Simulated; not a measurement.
# B2W: response to strain, part 2 of 2

Aim: deform B2W (zz strain of -2 %) and compute stress, forces and field gradients with LAPW, PAW and all-electron datasets made for the crystal.

DFT LDA; a database cell (COD). «Crystal datasets» are all-electron PAW datasets made for this crystal.

## (5) All-electron PAW on datasets made for the crystal

Contents of input.yaml:

```yaml
crystal:
  lattice:
    - [3.0200014205, 0.0, 0.0]
    - [-1.5100007103, 2.6153979496, 0.0]
    - [0.0, 0.0, 2.989]
  atoms:
    - { symbol: B, position: [0.3333333333, 0.6666666667, 0.5] }
    - { symbol: B, position: [0.6666666667, 0.3333333333, 0.5] }
    - { symbol: W, position: [0.0, 0.0, 0.0] }
kpoints:
  mp_grid: { grid: [14, 14, 12] }
scf:
  occupations: { method: fermi_dirac, width: 0.05 }
hamiltonian:
  xc: lda
  pseudopotentials: { kind: all_electron, datasets: crystal }
output:
  forces: true
  stress: true
  eigenvalues: true
  efg: { contact_densities: true }
```

Launch:

```console
$ dft run input.yaml --threads 1 --pin off --max-ram 4096MiB --backend cpu --events-out ev --progress --plain --runs-dir out
```

Output:

```text
hamiltonian.pseudopotentials.datasets: crystal makes datasets for this crystal and solves the spheres of its atoms anew in each pass: cutoff 400.0 eV, the density's 1600.0 eV; for an error of 0.50 meV an atom under PBE, 1.5 meV for the cell; an energy difference from a run of another recipe may be off by several times the error for the cell, under r2SCAN by more, where some 0.1 meV an atom stays at smaller errors; B in spheres of 0.868 Å, 3 of its electrons in bands; W in spheres of 1.376 Å, 6 of its electrons in bands, 22 on its site; only band paths and densities of states list, in semicore columns, the levels of the semicore shells that are solved separately: 4f of W, 5s of W, 5p of W
W: output.efg is read without spin–orbit coupling, which moves field gradients at and beside such atoms by some per cent and up to a factor of two; PAW files take it under magnetization.noncollinear and magnetization.spin_orbit
Engine: dft
Pseudopotentials: kind: all_electron
Pseudopotential: B, paw, valence charge 3, recommended cutoff 400 eV (normal), Koelling and Harmon's equation, gaussian nucleus
Pseudopotential: W, paw, valence charge 28, recommended cutoff 400 eV (normal), Koelling and Harmon's equation, gaussian nucleus
Functional definition: SPW92
  exchange = slater_x
  correlation = pw_c
Crystal: 3 atoms, lattice volume = 23.609 Å³
Basis set: ecut = 400 eV, 405 PW (Γ)
Bands: 10, of which v1, the nominal top of the filled ones, is band 6 counted from 1 (5 counted from 0)
Symmetry: 24 space group operations
Space group: P6/mmm (ITA 191), of the structure as read, at distance tolerance 2.9e-5 Å
k-points: 168 of 2352
Non-local potential: B, projectors of the file, l = 0: 1, l = 1: 1
Non-local potential: W, projectors of the file, l = 0: 1, l = 1: 1, l = 2: 2
PAW form: soft (Blöchl's): semilocal exchange-correlation on the pseudo side does not see the compensation charge
PAW one-centre angular grid: B, 110 points (default); XC on its mesh's 1929 points in the sphere
PAW one-centre angular grid: W, 590 points (default); XC on its mesh's 1823 points in the sphere
Initial density: superposition of atomic densities (neutral atoms: chi_scale 0, normalization atom)
Initial wavefunctions: pseudopotential atomic-orbital guess
Functional: x = slater, c = lda
iter 1 solved again at ethr=8.62e-2 eV; its pass at ethr=1.00e-1 eV (dr2=1.03e1 eV) is discarded
SCF iter   1: F=—  HF=-440290.861913 eV  |F-HF|=—  |Δ(HF+E_count)|=         —  Δρ=1.72e-1  dr2=1.21e1  ethr=8.62e-2  ⟨swp⟩=2.0  Hψ=10120  notcnv=0
preconditioner: auto → none  [metal: Δε(μ)=0.028 eV  Ē_g=11.568 eV  σ=0.050 eV  W_gap=0.14  n_scr=8 (ndim 8)  ℏωp=26.5 eV  f_vac=0.000  D(μ)=0.84/eV (n_scr^D=8)  sad-step TF]
SCF iter   2: F=—  HF=-440288.231126 eV  |F-HF|=—  |Δ(HF+E_count)|=    2.63e0  Δρ=7.44e-2  dr2=2.24e0  ethr=8.62e-2  ⟨swp⟩=2.0  Hψ=3369  notcnv=0  defer=1
SCF iter   3: F=—  HF=-440287.851322 eV  |F-HF|=—  |Δ(HF+E_count)|=   3.80e-1  Δρ=3.53e-2  dr2=4.83e-1  ethr=1.87e-2  ⟨swp⟩=3.4  Hψ=5043  notcnv=0
iter 4 solved again at ethr=2.33e-4 eV; its pass at ethr=4.02e-3 eV (dr2=2.79e-2 eV) is discarded
SCF iter   4: F=—  HF=-440287.734880 eV  |F-HF|=—  |Δ(HF+E_count)|=   1.16e-1  Δρ=8.95e-3  dr2=3.22e-2  ethr=2.33e-4  ⟨swp⟩=2.8  Hψ=8805  notcnv=0  defer=22
eigensolver tolerance schedule calibrated: the retry pair's looser diagonalisation under-reported the residual by θ = 0.13 (0.11/decade); ethr = c·dr2/N_el runs at the constant in force after the calibration composes with the one it found (an armed cap, an earlier calibration), c = 8.7e-2
SCF iter   5: F=—  HF=-440287.725231 eV  |F-HF|=—  |Δ(HF+E_count)|=   9.65e-3  Δρ=3.51e-3  dr2=4.38e-3  ethr=2.33e-4  ⟨swp⟩=2.3  Hψ=3396  notcnv=0  defer=29
SCF iter   6: F=—  HF=-440287.724996 eV  |F-HF|=—  |Δ(HF+E_count)|=   2.35e-4  Δρ=1.04e-3  dr2=2.71e-4  ethr=3.19e-5  ⟨swp⟩=3.2  Hψ=3688  notcnv=0  defer=6
SCF iter   7: F=—  HF=-440287.724907 eV  |F-HF|=—  |Δ(HF+E_count)|=   8.92e-5  Δρ=4.76e-4  dr2=7.76e-5  ethr=1.97e-6  ⟨swp⟩=3.1  Hψ=4660  notcnv=0  defer=3
SCF iter   8: F=—  HF=-440287.724884 eV  |F-HF|=—  |Δ(HF+E_count)|=   2.34e-5  Δρ=1.86e-4  dr2=1.24e-5  ethr=5.65e-7  ⟨swp⟩=2.0  Hψ=2762  notcnv=0  defer=3
SCF iter   9: F=—  HF=-440287.724880 eV  |F-HF|=—  |Δ(HF+E_count)|=   3.40e-6  Δρ=2.48e-5  dr2=1.71e-7  ethr=9.05e-8  ⟨swp⟩=3.1  Hψ=3329  notcnv=0
SCF iter  10: F=-440287.724880 eV  HF=-440287.724880 eV  |F-HF|=4.32e-8  |Δ(HF+E_count)|=   1.34e-8  Δρ=1.20e-5  dr2=5.36e-8  ethr=1.25e-9  ⟨swp⟩=3.5  Hψ=3641  notcnv=0  defer=2
SCF 1 converged in 10 iterations: F = -440287.724882 eV  dr2 = 5.36e-8
  Residual-converged pass: ⟨swp⟩=4.4  Hψ=4518  notcnv=0  max |occ|·‖R‖ = 6.4e-6 eV (tolerance 6.5e-6 eV)  dr2=5.80e-8  dr2_onsite=1.42e-8  max |Δocc| = 1.0e-8
SCF converged after 10 iterations
Free energy (F): -440287.724882 eV
Harris-Foulkes:  -440287.724882 eV  (|F-HF|=4.32e-8)
Internal energy: -440287.714082 eV  (E = F + TS)
E sigma→0 (E₀):  -440287.719482 eV
Entropy (-TS):   -0.010799 eV (-3.600 meV/atom)
Past the cutoff: the bands carry plane waves up to 1.75 times it, of which those up to 1.5 times it add -0.000157 eV an atom, each by itself; the spheres take 0.000080 eV an atom off the energy for waves past 1.75 times it
By the cutoff:   a pressure is off by up to 0.007 GPa (1.2 times the spheres' own share and the shells' term, over an atom's volume, and 0.004 GPa: a bound that held against runs at twice the plane waves)
Past the cutoffs: a stress includes 0.0027 GPa for waves and charges beyond them, in addition to the slope of what the spheres take
In the spheres:  the bands' charges fall short by 2.0e-6 e at most (sound up to 1e-3), those of shells solved beside the bands by 2.7e-7 e (sound up to 5e-4)
Fermi energy:    27.670743 eV
--- Per-component energies (eV) ---
  The terms above E_closure are by the made datasets' own strengths, without shells solved beside the bands.
--- Forces (eV/Å), atoms counted from 1 ---
  atom   1  B     -0.00000000    -0.00000000     0.00000000
  atom   2  B      0.00000000     0.00000000     0.00000000
  atom   3  W      0.00000000     0.00000000     0.00000000
  max |Σ_I F_I| component: 1.85e-17 eV/Å
--- Stress (GPa, compression-positive) ---
       23.701487       0.000000       0.000000
        0.000000      23.701487       0.000000
        0.000000       0.000000      47.217680
  P = ⅓ Tr σ = 31.5402 GPa (315.402 kbar)
  It holds what live shells' own plane waves past their cutoff add
--- PAW observables at the nuclei: V_zz in 10²¹ V/m², potentials from the cell's mean, atoms counted from 1 ---
  atom   1  B  V_zz =    +0.059421   η = 0.0000   by run symmetry: allowed
            electrostatic potential = -340.224718 V   contact ρ = 475.035571 e/Å³
  atom   2  B  V_zz =    +0.059421   η = 0.0000   by run symmetry: allowed
            electrostatic potential = -340.224718 V   contact ρ = 475.035571 e/Å³
  atom   3  W  V_zz =    +1.990776   η = 0.0000   by run symmetry: allowed
            electrostatic potential = -14813.487604 V   contact ρ = 8783946.128694 e/Å³
--- Band table (eV; the first three rows and the last of 168) ---
  k-point 0: bands = ["10.8701", "21.0874", "21.0874", "21.3625", "24.1608", "28.0718", "28.0718", "31.0629", "31.0629", "31.2542"]
  k-point 1: bands = ["11.0237", "21.0653", "21.1914", "21.1914", "24.3823", "27.3410", "27.3410", "30.8787", "30.8787", "31.2361"]
  k-point 2: bands = ["11.4688", "20.2804", "21.5024", "21.5024", "25.0125", "26.1530", "26.1530", "29.9078", "29.9078", "31.1279"]
  k-point 167: bands = ["15.3753", "16.0403", "20.2914", "21.1221", "21.5268", "29.4939", "31.6534", "32.0153", "32.3870", "33.2334"]
  guard bands above this table: 0 of the run's 10 bands, where the rule asks 2: the bands that hold charge and the lowest empty level above them stay in the table. A level can be missing at the table's top as with no guard band: raise scf.n_extra_bands
```

Run time: 58 s. Hardware: 1 thread of Arm Neoverse V1, shared host; peak memory 1 GiB.

In short: pressure 31.54 GPa; no gap; Vzz B1 0.06 (η = 0.00), W3 1.99 (η = 0.00) (10²¹ V/m²).

## (6) Side by side

Stress (GPa, compression positive):

```
          method     xx     yy     zz    yz    xz    xy
            LAPW  23.70  23.70  47.21  0.00  0.00  0.00
             PAW  23.90  23.90  47.52  0.00  0.00  0.00
crystal datasets  23.70  23.70  47.22  0.00  0.00  0.00
```

| method | pressure (GPa) | Vzz B1 (10²¹ V/m²) | Vzz W3 (10²¹ V/m²) | SCF cycles, by the record's count |
| --- | --- | --- | --- | --- |
| LAPW | 31.54 | – | – | 8 |
| PAW | 31.77 | 0.03 | 1.28 | 6 |
| crystal datasets | 31.54 | 0.06 | 1.99 | 10 |

## (7) What came out

The summary covers parts 1 to 2.

| quantity | value |
| --- | --- |
| pressure | LAPW 31.54, PAW 31.77, crystal datasets 31.54 GPa |
| largest shear or deviatoric stress (LAPW) | 15.68 GPa |

**Reading.** The largest part of the stress beyond the pressure is 15.68 GPa in size, in the zz component; the atoms are carried along and not relaxed. No run of the undeformed cell stands beside it, so pressure and stress hold what the given cell had before the change, as far as its symmetry allows. PAW: stress within 0.31 GPa of LAPW. Crystal datasets: stress within 0.01 GPa of LAPW. Spin-orbit coupling is left out, though the cell holds W; in elements this heavy it can shift bands and gaps by tenths of an eV.
